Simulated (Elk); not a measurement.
# Cu3O2 (I4/mmm) in Elk: reference runs

Reference runs on Cu3O2: the cell as given.

Everything below comes from runs of Elk 11.2.3 (patched build). Logs are shortened: lines on timing, memory, paths and dates and some standing lists are left out, and cuts for length are marked.

## Step 1: The crystal as given

It takes space group I4/mmm (No. 139, tetragonal). The conventional cell has a = 4.046 Å, b = 4.046 Å, c = 7.347 Å, α = 90.00°, β = 90.00°, γ = 90.00°. Around Cu (site symmetry 4/mmm) lie 4 O at 2.02 Å. Cu (site symmetry -4m2) is surrounded by 2 O at 1.84 Å. O (site symmetry mmm) has 4 Cu at 1.84 to 2.02 Å as nearest neighbours.

The cell comes from a database or a generator and needn't be the stable form of this composition.

## Step 2: Single point, PBE

The input, elk.in:

```
tasks
  0
  33
  43
  53

xctype
  20

rgkmax
  10.0

gmaxvr
  20.0

lmaxapw
  10

lmaxo
  8

nrmtscf
  1.5

nxlo
  2

lorbcnd
  .true.

nempty
  8

epspot
  1e-06

epsengy
  1e-05

maxscl
  120

stype
  3

swidth
  0.001837466

tforce
  .true.

plot3d
  0 0 0
  1 0 0
  0 1 0
  0 0 1
  24 24 24

tshift
  .false.

sppath
  './'

avec
  -3.82288193505 3.82288193505 6.94213001677
  3.82288193505 -3.82288193505 6.94213001677
  3.82288193505 3.82288193505 -6.94213001677

atoms
  2
  'Cu.in'
  3
  0.0000000000 0.0000000000 0.0000000000   0.000 0.000 0.000
  0.7500000000 0.2500000000 0.5000000000   0.000 0.000 0.000
  0.2500000000 0.7500000000 0.5000000000   0.000 0.000 0.000
  'O.in'
  2
  0.5000000000 0.0000000000 0.5000000000   0.000 0.000 0.000
  0.0000000000 0.5000000000 0.5000000000   0.000 0.000 0.000

ngridk
  9 9 9
```

The input, Cu.in:

```
 'Cu'                                       : spsymb
 'copper'                                   : spname
  -29.0000                                  : spzn
   115837.2717                              : spmass
  0.371391E-06    1.8500    42.9740    500    : rminsp, rmt, rmaxsp, nrmt
  10                                        : nstsp
   1   0   1   2.00000  T                   : nsp, lsp, ksp, occsp, spcore
   2   0   1   2.00000  T
   2   1   1   2.00000  T
   2   1   2   4.00000  T
   3   0   1   2.00000  T
   3   1   1   2.00000  F
   3   1   2   4.00000  F
   3   2   2   4.00000  F
   3   2   3   6.00000  F
   4   0   1   1.00000  F
   1                                        : apword
    0.1500   0  F                           : apwe0, apwdm, apwve
   0                                        : nlx
   5                                        : nlorb
   0   2                                    : lorbl, lorbord
    0.1500   0  F                           : lorbe0, lorbdm, lorbve
    0.1500   1  F
   1   2                                    : lorbl, lorbord
    0.1500   0  F                           : lorbe0, lorbdm, lorbve
    0.1500   1  F
   2   2                                    : lorbl, lorbord
    0.1500   0  F                           : lorbe0, lorbdm, lorbve
    0.1500   1  F
   1   2                                    : lorbl, lorbord
    0.1500   0  F                           : lorbe0, lorbdm, lorbve
   -2.6152   0  T
   2   2                                    : lorbl, lorbord
    0.1500   0  F                           : lorbe0, lorbdm, lorbve
   -0.1918   0  T
```

The input, O.in:

```
 'O'                                        : spsymb
 'oxygen'                                   : spname
  -8.00000                                  : spzn
   29165.12205                              : spmass
  0.707107E-06    1.3800    30.4661    300    : rminsp, rmt, rmaxsp, nrmt
   4                                        : nstsp
   1   0   1   2.00000  T                   : nsp, lsp, ksp, occsp, spcore
   2   0   1   2.00000  F
   2   1   1   2.00000  F
   2   1   2   2.00000  F
   1                                        : apword
    0.1500   0  F                           : apwe0, apwdm, apwve
   0                                        : nlx
   3                                        : nlorb
   0   2                                    : lorbl, lorbord
    0.1500   0  F                           : lorbe0, lorbdm, lorbve
    0.1500   1  F
   1   2                                    : lorbl, lorbord
    0.1500   0  F                           : lorbe0, lorbdm, lorbve
    0.1500   1  F
   0   2                                    : lorbl, lorbord
    0.1500   0  F                           : lorbe0, lorbdm, lorbve
   -0.8727   0  T
```

Potentials or basis: APW+lo converged.

On the command line:

```sh
> OMP_NUM_THREADS=8 elk
```

INFO.OUT:

```text
┌─────────────────────────┐
│ Elk code version 11.2.3 │
└─────────────────────────┘

All units are atomic (Hartree, Bohr, etc.)

┌─────────────────────────────────────────────────┐
│ Ground-state run starting from atomic densities │
└─────────────────────────────────────────────────┘

Lattice vectors :
  -3.822881935       3.822881935       6.942130017
   3.822881935      -3.822881935       6.942130017
   3.822881935       3.822881935      -6.942130017

Reciprocal lattice vectors :
 -0.1230050294E-16  0.8217864708      0.4525401636
  0.8217864708     -0.1230050294E-16  0.4525401636
  0.8217864708      0.8217864708      0.1042607548E-16

Unit cell volume      :    405.8209897
Brillouin zone volume :   0.6112306158

Muffin-tin inner radius fraction :   0.1000000000E-01

Nuclei treated as point charges

Species : 1 (Cu)
 parameters loaded from : Cu.in
 name : copper
 nuclear charge    :   -29.00000000
 electronic charge :    29.00000000
 atomic mass :    115837.2717
 muffin-tin radius :    1.850000000
 number of radial points in muffin-tin :    749
 inner part over the whole radius :   0.9926145259E-02
 number on inner part of muffin-tin    :    531
 approximate nuclear radius :   0.7406004541E-04
 number of mesh points to nuclear radius :    270
 atomic positions (lattice), magnetic fields (Cartesian) :
  1 :   0.00000000  0.00000000  0.00000000    0.00000000  0.00000000  0.00000000
  2 :  -0.25000000  0.25000000  0.50000000    0.00000000  0.00000000  0.00000000
  3 :   0.25000000 -0.25000000  0.50000000    0.00000000  0.00000000  0.00000000

Species : 2 (O)
 parameters loaded from : O.in
 name : oxygen
 nuclear charge    :   -8.000000000
 electronic charge :    8.000000000
 atomic mass :    29165.12205
 muffin-tin radius :    1.380000000
 number of radial points in muffin-tin :    449
 inner part over the whole radius :   0.9855019569E-02
 number on inner part of muffin-tin    :    310
 approximate nuclear radius :   0.5115538663E-04
 number of mesh points to nuclear radius :    142
 atomic positions (lattice), magnetic fields (Cartesian) :
  1 :   0.50000000  0.00000000  0.50000000    0.00000000  0.00000000  0.00000000
  2 :   0.00000000  0.50000000  0.50000000    0.00000000  0.00000000  0.00000000

Total number of atoms per unit cell :    5
Total muffin-tin volume :    101.5824308
 ratio of muffin-tin to unit cell volume :   0.2503133978

Spin treatment :
 spin-unpolarised

Number of Bravais lattice symmetries :   16
Number of crystal symmetries         :   16
Crystal has inversion symmetry
Real symmetric eigensolver will be used

k-point grid :      9     9     9
k-point offset :    0.000000000       0.000000000       0.000000000
k-point set is reduced with full crystal symmetry group
Total number of k-points :       75

Muffin-tin radius times maximum |G+k| :    10.00000000
 using average radius
Maximum |G+k| for APW functions       :    6.016847172
Maximum (1/2)|G+k|²                   :    18.10122495
Maximum |G| for potential and density :    20.00000000
Constant for pseudocharge density :    9
 order of it for each species :   16  16
 order of it for pair densities of each species (exact exchange by exxq0 0: 18) :   16  14
Radial integration step length :    1

G-vector grid sizes :     60    60    60
Number of G-vectors :    54785

Maximum angular momentum used for
 APW functions            :   10
 outer part of muffin-tin :    8
 inner part of muffin-tin :    2

Total nuclear charge    :   -103.0000000
Total core charge       :    40.00000000
Total valence charge    :    63.00000000
Total excess charge     :    0.000000000
Total electronic charge :    103.0000000

Effective Wigner radius, rₛ :   0.9797972674

Number of empty states         :     40
Total number of valence states :     72
Total number of core states    :     40

Conduction state local-orbitals added automatically
Third-order local-orbitals added for an l without core states : F
Total number of local-orbitals :    538

Exchange-correlation functional :     20     0     0
[... 21 lines left out ...]

Energies :
 Fermi                       :     0.18082075132305
 sum of occupied eigenvalues :     -2923.4266648101
 electron kinetic            :      5175.4045594318
 core electron kinetic       :      4613.2533219866
 Coulomb                     :     -10073.418056376
 Coulomb potential           :     -7857.0394009977
 nuclear-nuclear             :     -770.03618912557
 electron-nuclear            :     -10766.933187115
 Madelung                    :     -6144.8983558773
 xc potential                :     -241.79182324418
 exchange                    :     -213.23126848400
 correlation                 :     -4.6927784271841
 electron entropic           :    -0.10995022790981E-02
 total energy                :     -5115.9386433579

Density of states at Fermi energy :    99.29354157
 (states/Hartree/unit cell)
[... 6 lines left out ...]
Charges :
 core                        :    40.00000000
 valence                     :    63.00000000
 interstitial                :    10.12010733
 muffin-tins (core leakage)
  species : 1 (Cu)
   atom 1                    :    26.27271177     (  0.3541486112E-02)
   atom 2                    :    26.27784577     (  0.3544613483E-02)
   atom 3                    :    26.27784577     (  0.3544613483E-02)
  species : 2 (O)
   atom 1                    :    7.025744674     (  0.6730720064E-06)
   atom 2                    :    7.025744674     (  0.6730720064E-06)
 total in muffin-tins        :    92.87989267
 total calculated charge     :    102.9892860
 total charge                :    103.0000000
 error                       :   0.1071397410E-01

┌─────────────────┐
│ Loop number : 2 │
└─────────────────┘

Energies :
 Fermi                       :     0.17775260687306
 sum of occupied eigenvalues :     -2923.7762298500
 electron kinetic            :      5176.3205095159
 core electron kinetic       :      4612.8874215263
 Coulomb                     :     -10074.969056214
 Coulomb potential           :     -7855.9171321921
 nuclear-nuclear             :     -770.03618912557
 electron-nuclear            :     -10771.160444803
 Madelung                    :     -6147.0104901176
 xc potential                :     -244.17960717384
 exchange                    :     -213.36137592479
 correlation                 :     -4.6941179611346
 electron entropic           :    -0.10734341430562E-02
 total energy                :     -5116.7051140177

Density of states at Fermi energy :    96.53999079
 (states/Hartree/unit cell)
[... 6 lines left out ...]
Charges :
 core                        :    40.00000000
 valence                     :    63.00000000
 interstitial                :    10.05780138
 muffin-tins (core leakage)
  species : 1 (Cu)
   atom 1                    :    26.29584983     (  0.3527242835E-02)
   atom 2                    :    26.31972377     (  0.3529755234E-02)
   atom 3                    :    26.31972377     (  0.3529755234E-02)
  species : 2 (O)
   atom 1                    :    7.003450625     (  0.6751384447E-06)
   atom 2                    :    7.003450625     (  0.6751384447E-06)
 total in muffin-tins        :    92.94219862
 total calculated charge     :    102.9893309
 total charge                :    103.0000000
 error                       :   0.1066906725E-01

RMS change in Kohn-Sham potential (target) :   0.9048382801     (  0.1000000000E-05)
Absolute change in total energy (target)   :   0.7664706599     (  0.1000000000E-04)

[... 19 loops left out; their totals and residuals stand in TOTENERGY.OUT and RMSDVS.OUT ...]

┌──────────────────┐
│ Loop number : 22 │
└──────────────────┘

Energies :
 Fermi                       :     0.21985805564452
 sum of occupied eigenvalues :     -2919.0741576695
 electron kinetic            :      5200.2899487313
 core electron kinetic       :      4612.6771100976
 Coulomb                     :     -10095.904785002
 Coulomb potential           :     -7833.7959450947
 nuclear-nuclear             :     -770.03618912557
 electron-nuclear            :     -10835.016409314
 Madelung                    :     -6179.0068124544
 xc potential                :     -285.56816130613
 exchange                    :     -215.18613244070
 correlation                 :     -4.7247240240086
 electron entropic           :    -0.60667666583629E-03
 total energy                :     -5115.5262994118

Density of states at Fermi energy :    53.23563553
 (states/Hartree/unit cell)
[... 6 lines left out ...]
Charges :
 core                        :    40.00000000
 valence                     :    63.00000000
 interstitial                :    9.317522765
 muffin-tins (core leakage)
  species : 1 (Cu)
   atom 1                    :    26.92390720     (  0.3277350100E-02)
   atom 2                    :    26.98201507     (  0.3307146978E-02)
   atom 3                    :    26.98201507     (  0.3307146978E-02)
  species : 2 (O)
   atom 1                    :    6.397269949     (  0.7055235598E-06)
   atom 2                    :    6.397269949     (  0.7055235598E-06)
 total in muffin-tins        :    93.68247723
 total calculated charge     :    102.9900572
 total charge                :    103.0000000
 error                       :   0.9942776535E-02

RMS change in Kohn-Sham potential (target) :   0.1942168667E-06 (  0.1000000000E-05)
Absolute change in total energy (target)   :   0.4568102668E-05 (  0.1000000000E-04)

Convergence targets achieved

┌──────────────────┐
│ Loop number : 23 │
└──────────────────┘

Energies :
 Fermi                       :     0.21985805206827
 sum of occupied eigenvalues :     -2919.0741562642
 electron kinetic            :      5200.2899442951
 core electron kinetic       :      4612.6771105628
 Coulomb                     :     -10095.904779281
 Coulomb potential           :     -7833.7959469495
 nuclear-nuclear             :     -770.03618912557
 electron-nuclear            :     -10835.016396035
 Madelung                    :     -6179.0068058065
 xc potential                :     -285.56815360980
 exchange                    :     -215.18613217741
 correlation                 :     -4.7247240170370
 electron entropic           :    -0.60667667947601E-03
 total energy                :     -5115.5262978573

Density of states at Fermi energy :    53.23563581
 (states/Hartree/unit cell)
[... 6 lines left out ...]
Charges :
 core                        :    40.00000000
 valence                     :    63.00000000
 interstitial                :    9.317522631
 muffin-tins (core leakage)
  species : 1 (Cu)
   atom 1                    :    26.92390708     (  0.3277350154E-02)
   atom 2                    :    26.98201500     (  0.3307147039E-02)
   atom 3                    :    26.98201500     (  0.3307147039E-02)
  species : 2 (O)
   atom 1                    :    6.397270147     (  0.7055240536E-06)
   atom 2                    :    6.397270147     (  0.7055240536E-06)
 total in muffin-tins        :    93.68247737
 total calculated charge     :    102.9900572
 total charge                :    103.0000000
 error                       :   0.9942776724E-02

┌──────────────────────────────┐
│ Self-consistent loop stopped │
└──────────────────────────────┘

Warning : core states of species 1 leak from the muffin-tin :   0.3307147039E-02

Wrote STATE.OUT

Warning : forces can be off the total's slope at a low rgkmax or by a GGA

Forces :
 species :    1 (Cu)
  atom :    1
   Hellmann-Feynman          :     0.00000000    0.00000000    0.00000000
   IBS                       :     0.00000000    0.00000000   -0.00000000
   total force               :     0.00000000    0.00000000   -0.00000000
   total magnitude           :     0.00000000
  atom :    2
   Hellmann-Feynman          :     0.00000000    0.00000000    0.00000000
   IBS                       :    -0.00000000    0.00000000    0.00000000
   total force               :     0.00000000    0.00000000    0.00000000
   total magnitude           :     0.00000000
  atom :    3
   Hellmann-Feynman          :    -0.00000000    0.00000000    0.00000000
   IBS                       :     0.00000000    0.00000000   -0.00000000
   total force               :     0.00000000    0.00000000   -0.00000000
   total magnitude           :     0.00000000
 species :    2 (O)
  atom :    1
   Hellmann-Feynman          :     0.00000000    0.00000000    0.00000000
   IBS                       :     0.00000000    0.00000000   -0.00000000
   total force               :     0.00000000    0.00000000   -0.00000000
   total magnitude           :     0.00000000
  atom :    2
   Hellmann-Feynman          :     0.00000000    0.00000000    0.00000000
   IBS                       :     0.00000000    0.00000000   -0.00000000
   total force               :     0.00000000    0.00000000   -0.00000000
   total magnitude           :     0.00000000
```

Run time: 27 min. Hardware: 8 threads of Arm Neoverse N1, shared host; peak memory 2.1 GiB.

What came out:

| Property | Result |
| --- | --- |
| Free energy | -139200.5619 eV |
| Band gap on the k mesh | none (metal or under the smearing width) |
| Density of states at the Fermi level | 1.96 states/eV per cell |

Caveat: with lmaxo under 10 this program's forces and energies of distorted or low-symmetry cells aren't converged; an odd number of electrons without spin polarisation forces a metal; a magnetic or distorted state may lie lower; the run has no spin polarisation; semilocal functionals often make such compounds metallic where correlation or magnetic order opens a gap, which also shifts bond lengths; some core charge leaks from the spheres.
